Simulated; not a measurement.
# LaNi2Ge2: properties at the relaxed cell, part 3 of 4

This session takes LaNi2Ge2 and sets out to relax it again with other functionals.

DFT PBE, scalar-relativistic, plane waves, PAW. The steps go on from the part before. Steps at another level of theory say so in their titles or inputs.

## (4) The cell under LDA

Contents of input.yaml:

```yaml
crystal:
  lattice:
    - [-2.1042279334, 2.1042279334, 4.9828927961]
    - [2.1042279334, -2.1042279334, 4.9828927961]
    - [2.1042279334, 2.1042279334, -4.9828927961]
  atoms:
    - { symbol: La, position: [0.0, 0.0, 0.0] }
    - { symbol: Ni, position: [0.25, 0.75, 0.5] }
    - { symbol: Ni, position: [0.75, 0.25, 0.5] }
    - { symbol: Ge, position: [0.6350542999, 0.6350542999, 0.0] }
    - { symbol: Ge, position: [0.3649457001, 0.3649457001, 0.0] }
basis:
  ecutwfc: 420
kpoints:
  mp_grid: { grid: [12, 12, 12] }
hamiltonian:
  xc: lda
scf:
  occupations: { method: gaussian, width: 0.1 }
output:
  forces: true
  stress: true
  eigenvalues: true
relax:
  adjacent_minimum: "off"
  f_tol: 0.005
  max_steps: 50
  cell: { stress_tol: 0.05 }
```

Launch:

```bash
dft run input.yaml --threads 2 --pin off --max-ram 5120MiB --backend cpu --events-out ev --progress --plain --runs-dir out
```

Output:

```text
Warning: RAYON_NUM_THREADS=2 ignored (pool sized by the plan → 2); use --threads N
[... 5 set-up lines as earlier in the session ...]
Functional definition: SPW92
  exchange = slater_x
  correlation = pw_c
Crystal: 5 atoms, lattice volume = 88.253 Å³
Basis set: ecut = 420 eV, 1677 PW (Γ)
Bands: 45, of which v1, the nominal top of the filled ones, is band 38 counted from 1 (37 counted from 0)
[... 2 set-up lines as earlier in the session ...]
k-points: 163 of 1728
[... 12 set-up lines as earlier in the session ...]
Functional: x = slater, c = lda
SCF iter   1: F=—  HF=-26057.877779 eV  |F-HF|=—  |Δ(HF+E_count)|=         —  Δρ=9.33e-3  dr2=3.73e-2  ethr=1.77e-3  ⟨swp⟩=5.8  Hψ=24924  notcnv=0
preconditioner: auto → Kerker (q_TF=auto, 2.655 Å⁻¹)  [metal: Δε(μ)=0.008 eV  Ē_g=13.643 eV  σ=0.100 eV  W_gap=0.05  n_scr=32 (ndim 8)  ℏωp=29.8 eV  f_vac=0.000  D(μ)=4.33/eV (n_scr^D=32)]
SCF iter   2: F=—  HF=-26057.867725 eV  |F-HF|=—  |Δ(HF+E_count)|=   1.01e-2  Δρ=3.33e-3  dr2=1.24e-2  ethr=4.97e-5  ⟨swp⟩=2.0  Hψ=15606  notcnv=0  defer=356
SCF iter   3: F=—  HF=-26057.865081 eV  |F-HF|=—  |Δ(HF+E_count)|=   2.64e-3  Δρ=1.59e-3  dr2=2.99e-3  ethr=1.66e-5  ⟨swp⟩=2.0  Hψ=8879  notcnv=0  defer=356
SCF iter   4: F=—  HF=-26057.864235 eV  |F-HF|=—  |Δ(HF+E_count)|=   8.46e-4  Δρ=3.05e-4  dr2=4.83e-5  ethr=3.98e-6  ⟨swp⟩=2.2  Hψ=13106  notcnv=0  defer=356
SCF iter   5: F=—  HF=-26057.864215 eV  |F-HF|=—  |Δ(HF+E_count)|=   2.01e-5  Δρ=1.16e-4  dr2=1.03e-5  ethr=6.44e-8  ⟨swp⟩=2.0  Hψ=11875  notcnv=0  defer=356
SCF iter   6: F=—  HF=-26057.864210 eV  |F-HF|=—  |Δ(HF+E_count)|=   5.25e-6  Δρ=4.95e-5  dr2=2.75e-6  ethr=1.37e-8  ⟨swp⟩=2.5  Hψ=13606  notcnv=0  defer=356
SCF iter   7: F=—  HF=-26057.864209 eV  |F-HF|=—  |Δ(HF+E_count)|=   4.96e-7  Δρ=1.42e-5  dr2=1.64e-7  ethr=3.66e-9  ⟨swp⟩=2.6  Hψ=12439  notcnv=0  defer=356
SCF iter   8: F=-26057.864209 eV  HF=-26057.864209 eV  |F-HF|=4.89e-9  |Δ(HF+E_count)|=   4.06e-8  Δρ=2.98e-6  dr2=7.41e-9  ethr=1.33e-10  ⟨swp⟩=10.1  Hψ=31399  notcnv=0
SCF 1 converged in 8 iterations: F = -26057.864209 eV  dr2 = 7.41e-9
relax step   1: F+E_penalty+E_count = -26057.86420935 eV  Δ(F+E_penalty+E_count) = +0.000e0 eV  max|allowed force component| = 3.479e-1 eV/Å  Δτ_max = 0.0000 Å  P = -8.293 GPa  Ω = 88.253 Å³  (8 SCF iters, dr2 threshold 1.00e-7 eV, accepted)
Crystal: 5 atoms, lattice volume = 81.211 Å³
Basis set: ecut = 420 eV, 1629 PW (Γ)
[... 2 set-up lines as earlier in the session ...]
iter 1 solved again at ethr=1.33e-4 eV; its pass at ethr=3.10e-3 eV (dr2=9.96e-2 eV) is discarded
SCF iter   1: F=—  HF=-26058.031759 eV  |F-HF|=—  |Δ(HF+E_count)|=         —  Δρ=1.19e-2  dr2=1.02e-1  ethr=1.33e-4  ⟨swp⟩=2.0  Hψ=35989  notcnv=0
preconditioner: auto → Kerker (q_TF=auto, 2.692 Å⁻¹)  [metal: Δε(μ)=0.011 eV  Ē_g=13.864 eV  σ=0.100 eV  W_gap=0.06  n_scr=32 (ndim 8)  ℏωp=31.1 eV  f_vac=0.000  D(μ)=4.29/eV (n_scr^D=36)]
SCF iter   2: F=—  HF=-26058.021305 eV  |F-HF|=—  |Δ(HF+E_count)|=   1.05e-2  Δρ=2.70e-3  dr2=8.82e-3  ethr=1.33e-4  ⟨swp⟩=2.0  Hψ=9376  notcnv=0
SCF iter   3: F=—  HF=-26058.019151 eV  |F-HF|=—  |Δ(HF+E_count)|=   2.15e-3  Δρ=1.17e-3  dr2=1.91e-3  ethr=1.18e-5  ⟨swp⟩=2.0  Hψ=12216  notcnv=0
SCF iter   4: F=—  HF=-26058.018803 eV  |F-HF|=—  |Δ(HF+E_count)|=   3.48e-4  Δρ=5.00e-4  dr2=1.79e-4  ethr=2.55e-6  ⟨swp⟩=2.0  Hψ=11503  notcnv=0
SCF iter   5: F=—  HF=-26058.018773 eV  |F-HF|=—  |Δ(HF+E_count)|=   3.01e-5  Δρ=1.44e-4  dr2=1.65e-5  ethr=2.38e-7  ⟨swp⟩=2.0  Hψ=11616  notcnv=0
SCF iter   6: F=—  HF=-26058.018760 eV  |F-HF|=—  |Δ(HF+E_count)|=   1.30e-5  Δρ=5.84e-5  dr2=2.55e-6  ethr=2.20e-8  ⟨swp⟩=2.0  Hψ=12705  notcnv=0
SCF iter   7: F=-26058.018761 eV  HF=-26058.018761 eV  |F-HF|=3.05e-7  |Δ(HF+E_count)|=   9.24e-7  Δρ=1.83e-5  dr2=4.06e-7  ethr=6.67e-10  ⟨swp⟩=8.4  Hψ=36259  notcnv=0
SCF 2 converged in 7 iterations: F = -26058.018761 eV  dr2 = 4.06e-7
relax step   2: F+E_penalty+E_count = -26058.01876097 eV  Δ(F+E_penalty+E_count) = -1.546e-1 eV  max|allowed force component| = 3.872e-1 eV/Å  Δτ_max = 0.0345 Å  P = +0.926 GPa  Ω = 81.211 Å³  energy of the carried Pulay correction = +1.849e-3 eV  (7 SCF iters, dr2 threshold 5.00e-7 eV, accepted)
Crystal: 5 atoms, lattice volume = 82.302 Å³
iter 1 solved again at ethr=1.13e-5 eV; its pass at ethr=3.10e-3 eV (dr2=8.46e-3 eV) is discarded
SCF iter   1: F=—  HF=-26058.033145 eV  |F-HF|=—  |Δ(HF+E_count)|=         —  Δρ=3.06e-3  dr2=8.46e-3  ethr=1.13e-5  ⟨swp⟩=1.7  Hψ=33704  notcnv=0
preconditioner: auto → Kerker (q_TF=auto, 2.686 Å⁻¹)  [metal: Δε(μ)=0.007 eV  Ē_g=13.955 eV  σ=0.100 eV  W_gap=0.04  n_scr=32 (ndim 8)  ℏωp=30.9 eV  f_vac=0.000  D(μ)=4.26/eV (n_scr^D=36)]
SCF iter   2: F=—  HF=-26058.032426 eV  |F-HF|=—  |Δ(HF+E_count)|=   7.19e-4  Δρ=9.98e-4  dr2=1.40e-3  ethr=1.13e-5  ⟨swp⟩=1.2  Hψ=7429  notcnv=0
SCF iter   3: F=—  HF=-26058.032205 eV  |F-HF|=—  |Δ(HF+E_count)|=   2.21e-4  Δρ=3.85e-4  dr2=2.90e-4  ethr=1.87e-6  ⟨swp⟩=2.1  Hψ=11411  notcnv=0
SCF iter   4: F=—  HF=-26058.032164 eV  |F-HF|=—  |Δ(HF+E_count)|=   4.07e-5  Δρ=1.59e-4  dr2=2.01e-5  ethr=3.87e-7  ⟨swp⟩=2.0  Hψ=11140  notcnv=0
SCF iter   5: F=—  HF=-26058.032159 eV  |F-HF|=—  |Δ(HF+E_count)|=   5.40e-6  Δρ=2.96e-5  dr2=9.16e-7  ethr=2.68e-8  ⟨swp⟩=2.0  Hψ=12675  notcnv=0
SCF iter   6: F=-26058.032158 eV  HF=-26058.032158 eV  |F-HF|=2.91e-7  |Δ(HF+E_count)|=   5.22e-7  Δρ=2.35e-5  dr2=4.33e-7  ethr=6.67e-10  ⟨swp⟩=7.1  Hψ=35004  notcnv=0
SCF 3 converged in 6 iterations: F = -26058.032158 eV  dr2 = 4.33e-7
relax step   3: F+E_penalty+E_count = -26058.03215792 eV  Δ(F+E_penalty+E_count) = -1.340e-2 eV  max|allowed force component| = 1.683e-1 eV/Å  Δτ_max = 0.0234 Å  P = -0.528 GPa  Ω = 82.302 Å³  energy of the carried Pulay correction = +1.552e-3 eV  (6 SCF iters, dr2 threshold 5.00e-7 eV, accepted)
Crystal: 5 atoms, lattice volume = 82.215 Å³
iter 1 solved again at ethr=4.73e-7 eV; its pass at ethr=3.10e-3 eV (dr2=3.55e-4 eV) is discarded
SCF iter   1: F=—  HF=-26058.034820 eV  |F-HF|=—  |Δ(HF+E_count)|=         —  Δρ=6.94e-4  dr2=3.59e-4  ethr=4.73e-7  ⟨swp⟩=2.0  Hψ=32672  notcnv=0
preconditioner: auto → Kerker (q_TF=auto, 2.687 Å⁻¹)  [metal: Δε(μ)=0.004 eV  Ē_g=13.934 eV  σ=0.100 eV  W_gap=0.02  n_scr=32 (ndim 8)  ℏωp=30.9 eV  f_vac=0.000  D(μ)=4.31/eV (n_scr^D=36)]
SCF iter   2: F=—  HF=-26058.034774 eV  |F-HF|=—  |Δ(HF+E_count)|=   4.62e-5  Δρ=3.99e-4  dr2=1.65e-4  ethr=4.73e-7  ⟨swp⟩=1.0  Hψ=7335  notcnv=0
SCF iter   3: F=—  HF=-26058.034737 eV  |F-HF|=—  |Δ(HF+E_count)|=   3.61e-5  Δρ=5.56e-5  dr2=3.91e-6  ethr=2.20e-7  ⟨swp⟩=2.0  Hψ=9798  notcnv=0
iter 4 did not close the SCF: its close was put off for the readings that it lacked (scf_convergence_deferred on its scf_iter line)
SCF iter   4: F=-26058.034736 eV  HF=-26058.034736 eV  |F-HF|=1.62e-7  |Δ(HF+E_count)|=   1.13e-6  Δρ=1.51e-5  dr2=1.95e-7  ethr=5.22e-9  ⟨swp⟩=2.0  Hψ=13334  notcnv=0
iter 5 did not close the SCF: its close was put off for the readings that it lacked (scf_convergence_deferred on its scf_iter line)
SCF iter   5: F=-26058.034736 eV  HF=-26058.034736 eV  |F-HF|=7.51e-8  |Δ(HF+E_count)|=   5.38e-8  Δρ=9.16e-6  dr2=5.84e-8  ethr=2.60e-10  ⟨swp⟩=2.0  Hψ=12770  notcnv=0
SCF iter   6: F=-26058.034736 eV  HF=-26058.034736 eV  |F-HF|=9.94e-9  |Δ(HF+E_count)|=   1.33e-8  Δρ=4.43e-6  dr2=1.13e-8  ethr=7.78e-11  ⟨swp⟩=3.5  Hψ=27256  notcnv=0
the search or the solves at the SCF's close seem to have found levels that the self-consistency loop had missed (the run counts 2). By its estimate they hold under 1e-12 electrons; where the run keeps them, the occupations were computed again with them
SCF 4 converged in 6 iterations: F = -26058.034736 eV  dr2 = 1.13e-8
relax step   4: F+E_penalty+E_count = -26058.03473625 eV  Δ(F+E_penalty+E_count) = -2.578e-3 eV  max|allowed force component| = 3.823e-2 eV/Å  Δτ_max = 0.0114 Å  P = -0.174 GPa  Ω = 82.215 Å³  energy of the carried Pulay correction = +1.576e-3 eV  (6 SCF iters, dr2 threshold 5.00e-7 eV, accepted)
Crystal: 5 atoms, lattice volume = 82.151 Å³
iter 1 solved again at ethr=5.51e-8 eV; its pass at ethr=3.10e-3 eV (dr2=4.14e-5 eV) is discarded
SCF iter   1: F=—  HF=-26058.034990 eV  |F-HF|=—  |Δ(HF+E_count)|=         —  Δρ=3.17e-4  dr2=4.29e-5  ethr=5.51e-8  ⟨swp⟩=2.7  Hψ=33278  notcnv=0
preconditioner: auto → Kerker (q_TF=auto, 2.687 Å⁻¹)  [metal: Δε(μ)=0.002 eV  Ē_g=13.933 eV  σ=0.100 eV  W_gap=0.01  n_scr=32 (ndim 8)  ℏωp=30.9 eV  f_vac=0.000  D(μ)=4.32/eV (n_scr^D=36)]
SCF iter   2: F=—  HF=-26058.034985 eV  |F-HF|=—  |Δ(HF+E_count)|=   5.60e-6  Δρ=1.09e-4  dr2=4.83e-6  ethr=5.51e-8  ⟨swp⟩=2.0  Hψ=9176  notcnv=0
SCF iter   3: F=—  HF=-26058.034983 eV  |F-HF|=—  |Δ(HF+E_count)|=   1.33e-6  Δρ=5.04e-5  dr2=1.42e-6  ethr=6.44e-9  ⟨swp⟩=1.9  Hψ=9924  notcnv=0
SCF iter   4: F=—  HF=-26058.034983 eV  |F-HF|=—  |Δ(HF+E_count)|=   3.53e-7  Δρ=2.27e-5  dr2=4.35e-7  ethr=1.89e-9  ⟨swp⟩=2.0  Hψ=11705  notcnv=0
iter 5 did not close the SCF: its close was put off for the readings that it lacked (scf_convergence_deferred on its scf_iter line)
SCF iter   5: F=-26058.034983 eV  HF=-26058.034983 eV  |F-HF|=2.34e-9  |Δ(HF+E_count)|=   4.67e-8  Δρ=1.61e-6  dr2=2.05e-9  ethr=5.80e-10  ⟨swp⟩=2.0  Hψ=9083  notcnv=0
SCF iter   6: F=-26058.034983 eV  HF=-26058.034983 eV  |F-HF|=6.26e-10  |Δ(HF+E_count)|=  5.09e-11  Δρ=9.45e-7  dr2=4.96e-10  ethr=2.74e-12  ⟨swp⟩=2.9  Hψ=25910  notcnv=0
SCF 5 converged in 6 iterations: F = -26058.034983 eV  dr2 = 4.96e-10
relax step   5: F+E_penalty+E_count = -26058.03498282 eV  Δ(F+E_penalty+E_count) = -2.466e-4 eV  max|allowed force component| = 8.495e-4 eV/Å  Δτ_max = 0.0031 Å  P = +0.005 GPa  Ω = 82.151 Å³  energy of the carried Pulay correction = +1.593e-3 eV  (6 SCF iters, dr2 threshold 1.64e-7 eV, accepted)
Crystal: 5 atoms, lattice volume = 82.153 Å³
iter 1 solved again at ethr=3.99e-8 eV; its pass at ethr=3.10e-3 eV (dr2=2.99e-5 eV) is discarded
SCF iter   1: F=—  HF=-26058.035007 eV  |F-HF|=—  |Δ(HF+E_count)|=         —  Δρ=1.78e-4  dr2=2.86e-5  ethr=3.99e-8  ⟨swp⟩=2.3  Hψ=32602  notcnv=0
preconditioner: auto → Kerker (q_TF=auto, 2.687 Å⁻¹)  [metal: Δε(μ)=0.002 eV  Ē_g=13.932 eV  σ=0.100 eV  W_gap=0.01  n_scr=32 (ndim 8)  ℏωp=30.9 eV  f_vac=0.000  D(μ)=4.33/eV (n_scr^D=36)]
SCF iter   2: F=—  HF=-26058.035008 eV  |F-HF|=—  |Δ(HF+E_count)|=   1.03e-6  Δρ=4.32e-5  dr2=3.77e-6  ethr=3.81e-8  ⟨swp⟩=1.6  Hψ=7728  notcnv=0
SCF iter   3: F=—  HF=-26058.035004 eV  |F-HF|=—  |Δ(HF+E_count)|=   3.38e-6  Δρ=2.87e-5  dr2=1.45e-6  ethr=5.03e-9  ⟨swp⟩=2.1  Hψ=12881  notcnv=0
SCF iter   4: F=—  HF=-26058.035004 eV  |F-HF|=—  |Δ(HF+E_count)|=   2.04e-7  Δρ=1.02e-5  dr2=8.85e-8  ethr=1.93e-9  ⟨swp⟩=2.0  Hψ=9345  notcnv=0
iter 5 did not close the SCF: its close was put off for the readings that it lacked (scf_convergence_deferred on its scf_iter line)
SCF iter   5: F=-26058.035004 eV  HF=-26058.035004 eV  |F-HF|=9.31e-10  |Δ(HF+E_count)|=   2.28e-8  Δρ=1.40e-6  dr2=2.29e-9  ethr=1.18e-10  ⟨swp⟩=2.0  Hψ=11544  notcnv=0
SCF iter   6: F=-26058.035004 eV  HF=-26058.035004 eV  |F-HF|=8.15e-10  |Δ(HF+E_count)|=  5.57e-10  Δρ=7.26e-7  dr2=4.30e-10  ethr=3.05e-12  ⟨swp⟩=3.3  Hψ=29410  notcnv=0
SCF 6 converged in 6 iterations: F = -26058.035004 eV  dr2 = 4.30e-10
relax step   6: F+E_penalty+E_count = -26058.03500422 eV  Δ(F+E_penalty+E_count) = -2.140e-5 eV  max|allowed force component| = 1.756e-3 eV/Å  Δτ_max = 0.0000 Å  P = +0.009 GPa  Ω = 82.153 Å³  energy of the carried Pulay correction = +1.592e-3 eV  (6 SCF iters, dr2 threshold 1.35e-8 eV, accepted)
[... 1 set-up line as earlier in the session ...]
iter 1 solved again at ethr=2.17e-7 eV; its pass at ethr=3.10e-3 eV (dr2=1.63e-4 eV) is discarded
SCF iter   1: F=—  HF=-26058.033398 eV  |F-HF|=—  |Δ(HF+E_count)|=         —  Δρ=9.91e-5  dr2=1.77e-6  ethr=2.17e-7  ⟨swp⟩=4.0  Hψ=45851  notcnv=0
preconditioner: auto → Kerker (q_TF=auto, 2.687 Å⁻¹)  [metal: Δε(μ)=0.001 eV  Ē_g=13.933 eV  σ=0.100 eV  W_gap=0.01  n_scr=32 (ndim 8)  ℏωp=30.9 eV  f_vac=0.000  D(μ)=4.32/eV (n_scr^D=36)]
SCF iter   2: F=—  HF=-26058.033400 eV  |F-HF|=—  |Δ(HF+E_count)|=   1.36e-6  Δρ=7.11e-5  dr2=1.51e-6  ethr=2.36e-9  ⟨swp⟩=2.1  Hψ=11737  notcnv=0
SCF iter   3: F=—  HF=-26058.033400 eV  |F-HF|=—  |Δ(HF+E_count)|=   2.28e-8  Δρ=9.96e-6  dr2=3.16e-8  ethr=2.02e-9  ⟨swp⟩=2.0  Hψ=9779  notcnv=0
SCF iter   4: F=—  HF=-26058.033400 eV  |F-HF|=—  |Δ(HF+E_count)|=   1.39e-7  Δρ=4.91e-6  dr2=1.19e-8  ethr=4.21e-11  ⟨swp⟩=2.9  Hψ=13973  notcnv=0
SCF iter   5: F=—  HF=-26058.033400 eV  |F-HF|=—  |Δ(HF+E_count)|=   9.28e-9  Δρ=1.37e-6  dr2=1.13e-9  ethr=1.58e-11  ⟨swp⟩=2.0  Hψ=12053  notcnv=0
SCF iter   6: F=—  HF=-26058.033400 eV  |F-HF|=—  |Δ(HF+E_count)|=  3.78e-10  Δρ=1.07e-6  dr2=7.98e-10  ethr=1.50e-12  ⟨swp⟩=2.0  Hψ=13468  notcnv=0
SCF iter   7: F=-26058.033400 eV  HF=-26058.033400 eV  |F-HF|=3.64e-12  |Δ(HF+E_count)|=  1.42e-10  Δρ=1.46e-7  dr2=1.32e-11  ethr=1.00e-12  ⟨swp⟩=4.3  Hψ=32071  notcnv=0
SCF 7 converged in 7 iterations: F = -26058.033400 eV  dr2 = 1.32e-11
relax step   7: F+E_penalty+E_count = -26058.03339964 eV  Δ(F+E_penalty+E_count) = +1.605e-3 eV  max|allowed force component| = 2.099e-3 eV/Å  Δτ_max = 0.0000 Å  P = +0.014 GPa  Ω = 82.153 Å³  stress off target by 3.43e-2 GPa  SCF on the basis re-selected at this cell (its energy is not comparable with the rows above)  (7 SCF iters)
basis re-selected at this cell: Δ(F+E_penalty+E_count) = +1.605e-3 eV, ΔP = +0.005 GPa vs the last step (what re-selecting the basis moved, of the pressure what is left beyond the Pulay correction that the steps carried, after the strain that the cell walked since its last selection, with what the two solves' SCF thresholds leave and, on support functions, any second-order correction that the steps lacked; it is no measure of the basis error at this ecutwfc). This SCF's stress stands 3.43e-2 GPa from its target on what of the cell is left free (relax.cell.stress_tol is 5.00e-2 GPa) and its largest allowed force component is 2.10e-3 eV/Å (relax.f_tol is 5.00e-3 eV/Å): within both
SCF converged after 7 iterations
Free energy (F): -26058.033400 eV
Harris-Foulkes:  -26058.033400 eV  (|F-HF|=3.64e-12)
Internal energy: -26058.011776 eV  (E = F + TS)
E sigma→0 (E₀):  -26058.022588 eV
Entropy (-TS):   -0.021623 eV (-4.325 meV/atom)
Fermi energy:    14.537363 eV
--- Per-component energies (eV) ---
  E_band       = -812.890691
  E_kinetic    = 994.408774
  E_local      = -13893.415777  (includes V_loc(G=0)·N_el)
  E_nonlocal   = 2225.889471
  E_hartree    = 6063.956832
  E_xc         = -463.031323
  E_vxc        = -503.326856  (∫ρ·V_xc dr)
  E_paw        = -12259.402635  (= ΣΔE_a)
  E_vpaw       = -1764.361360  (= ΣTr[D̂ρ^β])
  E_aug_tail   = 0.001501  (compensation charges beyond the density's cutoff)
  E_ewald      = -8731.426229
  E_core_change = 5.007610  (= ΣΔE_core)
  E_smearing   = -0.021623  (= −TS)
  E_closure    = -0.000000  (closes the sum)
  Σ components = -26058.033400   (vs F -26058.033400, Δ=0.00e0)
--- Forces (eV/Å), atoms counted from 1 ---
  atom   1  La     0.00000000     0.00000000    -0.00000000
  atom   2  Ni     0.00000000     0.00000000     0.00000000
  atom   3  Ni     0.00000000     0.00000000     0.00000000
  atom   4  Ge    -0.00000000     0.00000000    -0.00209899
  atom   5  Ge     0.00000000    -0.00000000     0.00209899
  max |Σ_I F_I| component: 2.08e-17 eV/Å
--- Stress (GPa, compression-positive) ---
        0.004012       0.000000       0.000000
        0.000000       0.004012       0.000000
        0.000000      -0.000000       0.034331
  P = ⅓ Tr σ = 0.0141 GPa (0.141 kbar)
--- Band table (eV; the first three rows and the last of 163) ---
  k-point 0: bands = ["-87.7413", "-87.7387", "-48.5937", "-48.5902", "-48.5874", "-48.5874", "-48.5684", "-48.5684", "-17.4597", "-9.6477", "-9.5961", "-9.5961", "-9.5510", "-9.5510", "-9.5368", "-9.5350", "-9.5207", "-9.5180", "-9.5025", "-1.2976", "-1.0942", "-1.0942", "3.3882", "7.1139", "9.2460", "11.5599", "11.5599", "11.8324", "12.2223", "12.2223", "12.6437", "12.8487", "13.1438", "13.1438", "13.1945", "13.2716", "13.7224", "14.0840", "16.0008", "16.0008", "16.4863", "17.1768", "17.3116", "17.3243", "17.3243"]
  k-point 1: bands = ["-87.7412", "-87.7388", "-48.5936", "-48.5903", "-48.5876", "-48.5861", "-48.5698", "-48.5683", "-17.4560", "-9.6478", "-9.5967", "-9.5963", "-9.5515", "-9.5507", "-9.5365", "-9.5343", "-9.5206", "-9.5175", "-9.5030", "-1.2904", "-1.1489", "-1.1192", "3.5484", "7.0586", "9.3663", "11.3396", "11.5961", "11.8630", "11.9116", "12.1115", "12.8370", "12.8655", "13.0486", "13.1419", "13.2036", "13.2576", "13.8565", "14.0838", "15.5004", "16.1772", "16.6988", "17.1782", "17.3096", "17.3108", "17.3110"]
  k-point 2: bands = ["-87.7410", "-87.7390", "-48.5932", "-48.5906", "-48.5879", "-48.5823", "-48.5737", "-48.5680", "-17.4460", "-9.6481", "-9.5988", "-9.5971", "-9.5527", "-9.5496", "-9.5356", "-9.5325", "-9.5203", "-9.5163", "-9.5042", "-1.2725", "-1.2714", "-1.1867", "3.9583", "6.9382", "9.5945", "10.9567", "11.1042", "11.7020", "12.0211", "12.0368", "12.8230", "12.9514", "12.9653", "13.0079", "13.1841", "13.5231", "13.9700", "14.1239", "14.8370", "16.5540", "17.0282", "17.1747", "17.2657", "17.2669", "17.2793"]
  k-point 162: bands = ["-87.7413", "-87.7387", "-48.5937", "-48.5901", "-48.5874", "-48.5874", "-48.5684", "-48.5684", "-17.4568", "-9.6525", "-9.6048", "-9.6048", "-9.5423", "-9.5417", "-9.5417", "-9.5296", "-9.5135", "-9.5107", "-9.5096", "-1.5073", "-1.0995", "-1.0995", "4.8827", "5.0847", "10.3892", "11.3430", "11.3430", "11.8549", "12.0973", "12.0973", "12.0996", "12.1095", "13.1939", "13.7223", "13.7542", "13.7542", "14.9385", "15.6915", "16.6140", "16.7254", "16.9625", "16.9625", "17.2175", "17.5698", "17.5698"]
--- Relaxed structure (6 steps of the walk, 6 accepted, 1 SCFs on fresh bases) ---
  F+E_penalty+E_count = -26058.03339964 eV   max|allowed force component| = 2.099e-3 eV/Å   (the final SCF, on the basis selected at the relaxed cell)
  cell:  # Å, volume = 82.1534 Å³
    - [-2.057432110870636, 2.057432110870636, 4.851932220367862]
    - [2.057432110870636, -2.057432110870636, 4.851932220367862]
    - [2.057432110870636, 2.057432110870636, -4.851932220367862]
  atoms:
    - { symbol: La, position: [3.481358212913063e-20, 3.481358212913065e-20, 9.43868876381744e-36] }
    - { symbol: Ni, position: [0.25, 0.75, 0.5] }
    - { symbol: Ni, position: [0.75, 0.25, 0.5] }
    - { symbol: Ge, position: [0.6353828229359333, 0.6353828229359333, 1.9904668594351906e-35] }
    - { symbol: Ge, position: [0.3646171770640666, 0.3646171770640666, 3.495014234029168e-35] }
```

It took 2.5 min on 2 threads of Arm Neoverse V2, shared host; peak memory 0.76 GiB.

Relaxation path:

| step | energy from step 1 (eV/cell) | largest force component (eV/Å) | pressure (GPa) | volume (Å³) |
| --- | --- | --- | --- | --- |
| 1 | 0.0000 | 0.3479 | -8.29 | 88.25 |
| 2 | -0.1546 | 0.3872 | 0.93 | 81.21 |
| 3 | -0.1679 | 0.1683 | -0.53 | 82.30 |
| 4 | -0.1705 | 0.0382 | -0.17 | 82.21 |
| 5 | -0.1708 | 0.0008 | 0.00 | 82.15 |
| 6 | -0.1708 | 0.0018 | 0.01 | 82.15 |
| 7 | -0.1692 | 0.0021 | 0.01 | 82.15 |

Step 1 is the start. Step 7 repeats the geometry before it on a plane-wave basis chosen anew for that cell, so its energy need not be comparable with the rows above.

Lengths and angles in the start's conventional setting:

|  | before | after | change |
| --- | --- | --- | --- |
| a (Å) | 4.208 | 4.115 | -2.2 % |
| b (Å) | 4.208 | 4.115 | -2.2 % |
| c (Å) | 9.966 | 9.704 | -2.6 % |
| volume (Å³/atom) | 17.65 | 16.43 | -6.9 % |
| shortest distance (Å) | 2.396 | 2.339 | -2.4 % |
| space group (0.01 Å) | I4/mmm | I4/mmm | same |

The run keeps the 16 symmetry operations of the start, so it could not have lowered the symmetry.

(Continued in part 4 of 4.)
